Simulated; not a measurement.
# C₃H₁₃N₃OTi: a spread of methods and bases, part 2 of 2

Gaussian basis; the settings change from run to run.

**9. wB97/def2-TZVP**

Set apart from the defaults: multiplicity 3.

File in.yaml:

```yaml
crystal:
  periodic: [false, false, false]
  atoms:
    - {symbol: C, position_ang: [-2.655847, -1.730371, -0.250819]}
    - {symbol: N, position_ang: [-1.267808, -1.537263, 0.097967]}
    - {symbol: Ti, position_ang: [-0.427708, 0.125316, 0.404847]}
    - {symbol: O, position_ang: [-1.561942, 1.301386, 1.200365]}
    - {symbol: N, position_ang: [1.117517, -0.134927, 1.464592]}
    - {symbol: C, position_ang: [2.475902, -0.459737, 1.101492]}
    - {symbol: N, position_ang: [0.194714, 0.690048, -1.288582]}
    - {symbol: C, position_ang: [0.898342, 1.925651, -1.537551]}
    - {symbol: H, position_ang: [-3.140802, -0.762148, -0.400995]}
    - {symbol: H, position_ang: [-3.218463, -2.253206, 0.532890]}
    - {symbol: H, position_ang: [-2.772530, -2.298120, -1.183316]}
    - {symbol: H, position_ang: [-0.797759, -2.408047, 0.305057]}
    - {symbol: H, position_ang: [-1.869336, 2.197559, 1.081269]}
    - {symbol: H, position_ang: [1.022920, 0.031706, 2.459952]}
    - {symbol: H, position_ang: [2.551415, -0.555802, 0.016508]}
    - {symbol: H, position_ang: [2.808010, -1.410854, 1.538480]}
    - {symbol: H, position_ang: [3.189765, 0.313386, 1.414502]}
    - {symbol: H, position_ang: [0.033273, 0.154432, -2.129340]}
    - {symbol: H, position_ang: [1.876335, 1.761257, -2.008321]}
    - {symbol: H, position_ang: [1.087142, 2.445984, -0.593471]}
    - {symbol: H, position_ang: [0.332259, 2.614449, -2.178528]}
basis:
  gaussian: {orbitals: def2-TZVP}
magnetization: {spin_polarized: true, initial_magnetization: 2}
hamiltonian: {xc: {name: wB97}}
output: {forces: true}
```

The run is started by

```bash
$ dft run in.yaml --threads 4 --pin off --events-out ev --progress --plain --max-ram 66560MiB --backend cuda --devices 0, --max-vram 37GiB
```

Standard output, shortened:

```text
Functional definition: wB97
  name "wB97"
  cite "Chai & Head-Gordon, J. Chem. Phys. 128, 084106 (2008) doi:10.1063/1.2834918"
  cite "Becke, J. Chem. Phys. 107, 8554 (1997) doi:10.1063/1.475007"
[...]
  # The coefficients of nought are those of the uniform gas.
[...]
      + integral(e_c_pw_opposite_spin*poly(b97_u_opposite, 1, cos1, cos2, cos3, cos4))
2141 factors; their error is unknown
725 factors; integrals over basis functions are off by at most 1.3e-5 eV
[...]
mean field -32957.45402500 eV, -1211.1640960539 hartree, gradient 2.1e-6 eV, S^2 2.006526; 12 other end points of the search recorded, 0 dependent functions left out
[...]
reference -32957.45400815 eV, -1211.1640954348 hartree; 42, 40 occupied and 298, 300 virtual orbitals, 2141 factors
Total energy: -32957.45400815 eV, -1211.1640954348 hartree
[...]
Atom 11 at    -0.797759    -2.408047     0.305057 Å, force     0.053041    -0.455930    -0.037074 eV/Å
Atom 12 at    -1.869336     2.197559     1.081269 Å, force    -0.136047    -0.048448     0.007590 eV/Å
Atom 13 at     1.022920     0.031706     2.459952 Å, force     0.127122     0.107040     0.004227 eV/Å
Atom 14 at     2.551415    -0.555802     0.016508 Å, force     0.006460     0.029329    -0.088750 eV/Å
Atom 15 at     2.808010    -1.410854     1.538480 Å, force     0.147463    -0.068411     0.011291 eV/Å
Atom 16 at     3.189765     0.313386     1.414502 Å, force     0.053488     0.006065    -0.015059 eV/Å
Atom 17 at     0.033273     0.154432    -2.129340 Å, force     0.074757     0.166364    -0.374182 eV/Å
Atom 18 at     1.876335     1.761257    -2.008321 Å, force     0.092757     0.076035    -0.051961 eV/Å
Atom 19 at     1.087142     2.445984    -0.593471 Å, force    -0.021800    -0.018530     0.066590 eV/Å
Atom 20 at     0.332259     2.614449    -2.178528 Å, force     0.008924     0.080275    -0.036813 eV/Å
Dipole moment:    -0.716593    -0.963668    -0.234957 e Å
```

It took 23 s on 1 × H100 (card shared with other runs) with 4 threads of AMD EPYC 7R13, shared host; peak host memory 1.2 GiB.

Largest force 6.116 eV/Å, dipole 5.88 D, ⟨S²⟩ 2.007.

**10. PBE0-DH/ANO-RCC-VTZP**

Set apart from the defaults: multiplicity 3.

in.yaml: that of step 9 with these lines changed.

```diff
@@ -25,5 +25,5 @@
 basis:
-  gaussian: {orbitals: def2-TZVP}
+  gaussian: {orbitals: ANO-RCC-VTZP}
 magnetization: {spin_polarized: true, initial_magnetization: 2}
-hamiltonian: {xc: {name: wB97}}
+hamiltonian: {xc: {name: PBE0-DH}}
 output: {forces: true}
```

Same command.

Standard output, shortened:

```text
Functional definition: PBE0-DH
  name "PBE0-DH"
  cite "Brémond & Adamo, J. Chem. Phys. 135, 024106 (2011) doi:10.1063/1.3604569"
  cite "Perdew, Burke & Ernzerhof, Phys. Rev. Lett. 77, 3865 (1996) doi:10.1103/PhysRevLett.77.3865"
[...]
2676 factors; integrals over basis functions are off by at most 1.1e-3 eV
[...]
mean field -33058.48745899 eV, -1214.8770062704 hartree, gradient 5.1e-6 eV, S^2 2.009480; 12 other end points of the search recorded, 0 dependent functions left out
12 core orbitals not correlated: weight in the atoms' cores, before any rotation towards them, 1.000 or more for the frozen orbitals, at most 0.000 for the correlated occupied ones
reference -33058.48750886 eV, -1214.8770081030 hartree; 30, 28 occupied and 409, 411 virtual orbitals, 2676 factors
second order -61.97964997 eV of doubles, -0.00000000 eV of singles
[...]
Atom 11 at    -0.797759    -2.408047     0.305057 Å, force    -0.053583    -0.243458    -0.179408 eV/Å
Atom 12 at    -1.869336     2.197559     1.081269 Å, force    -0.003073    -0.379672     0.006647 eV/Å
Atom 13 at     1.022920     0.031706     2.459952 Å, force     0.148734     0.066062    -0.171091 eV/Å
Atom 14 at     2.551415    -0.555802     0.016508 Å, force    -0.022055     0.047246     0.127155 eV/Å
Atom 15 at     2.808010    -1.410854     1.538480 Å, force     0.093084     0.083235    -0.040589 eV/Å
Atom 16 at     3.189765     0.313386     1.414502 Å, force    -0.059754    -0.113999    -0.051290 eV/Å
Atom 17 at     0.033273     0.154432    -2.129340 Å, force     0.094156     0.263271    -0.213557 eV/Å
Atom 18 at     1.876335     1.761257    -2.008321 Å, force    -0.057602     0.109996     0.013021 eV/Å
Atom 19 at     1.087142     2.445984    -0.593471 Å, force    -0.061254    -0.114400    -0.105628 eV/Å
Atom 20 at     0.332259     2.614449    -2.178528 Å, force     0.100361    -0.024933     0.061821 eV/Å
Dipole moment:    -0.648307    -0.941838    -0.202348 e Å
```

Run time: 50 s. Hardware: 1 × H100 (card shared with other runs) with 4 threads of AMD EPYC 7R13, shared host; peak host memory 5.1 GiB.

Largest force 5.893 eV/Å, dipole 5.58 D, ⟨S²⟩ 2.009.

**11. The runs in one table**

```csv
level,charge,multiplicity,geometry,functions,energy (eV),time
wPBEh/cc-pVTZ,1,2,relaxed,460,-32939.933,12 s
B97/def2-mTZVP,1,2,shaken,210,-32947.551,44 s
revPBE/aug-pcseg-2,0,1,relaxed,702,-32959.391,5.5 s
SPW92/pcseg-2,0,1,relaxed,448,-32826.420,4.6 s
B3LYP/ANO-RCC-VTZP,0,3,relaxed,451,-33085.968,33 s
B3LYP/6-31G*,0,1,shaken,167,-32931.161,2.6 s
r2SCANh/cc-pVDZ,0,1,"relaxed, point charge",206,-32953.305,7.5 s
wB97/def2-TZVP,0,3,relaxed,340,-32957.454,23 s
PBE0-DH/ANO-RCC-VTZP,0,3,relaxed,451,-33066.235,50 s
```

**12. Results**

What follows sums up all 2 parts.

| quantity | value |
| --- | --- |
| runs | 9 |
| quickest | B3LYP/6-31G*, 2.6 s |
| slowest | PBE0-DH/ANO-RCC-VTZP, 50 s |
| spread of total energies, same state and geometry | 133.0 eV |

In words: Run time spans a factor of 20, from B3LYP/6-31G* to PBE0-DH/ANO-RCC-VTZP. The jobs differ in tasks and options as well as level. Total energies at one charge and spin differ by 133 eV between levels, so only differences within one level mean anything. At the PBE0-D4/def2-TZVP geometry and in the same state, the sound runs without point charges leave forces up to 0.74 eV/Å (SPW92/pcseg-2).
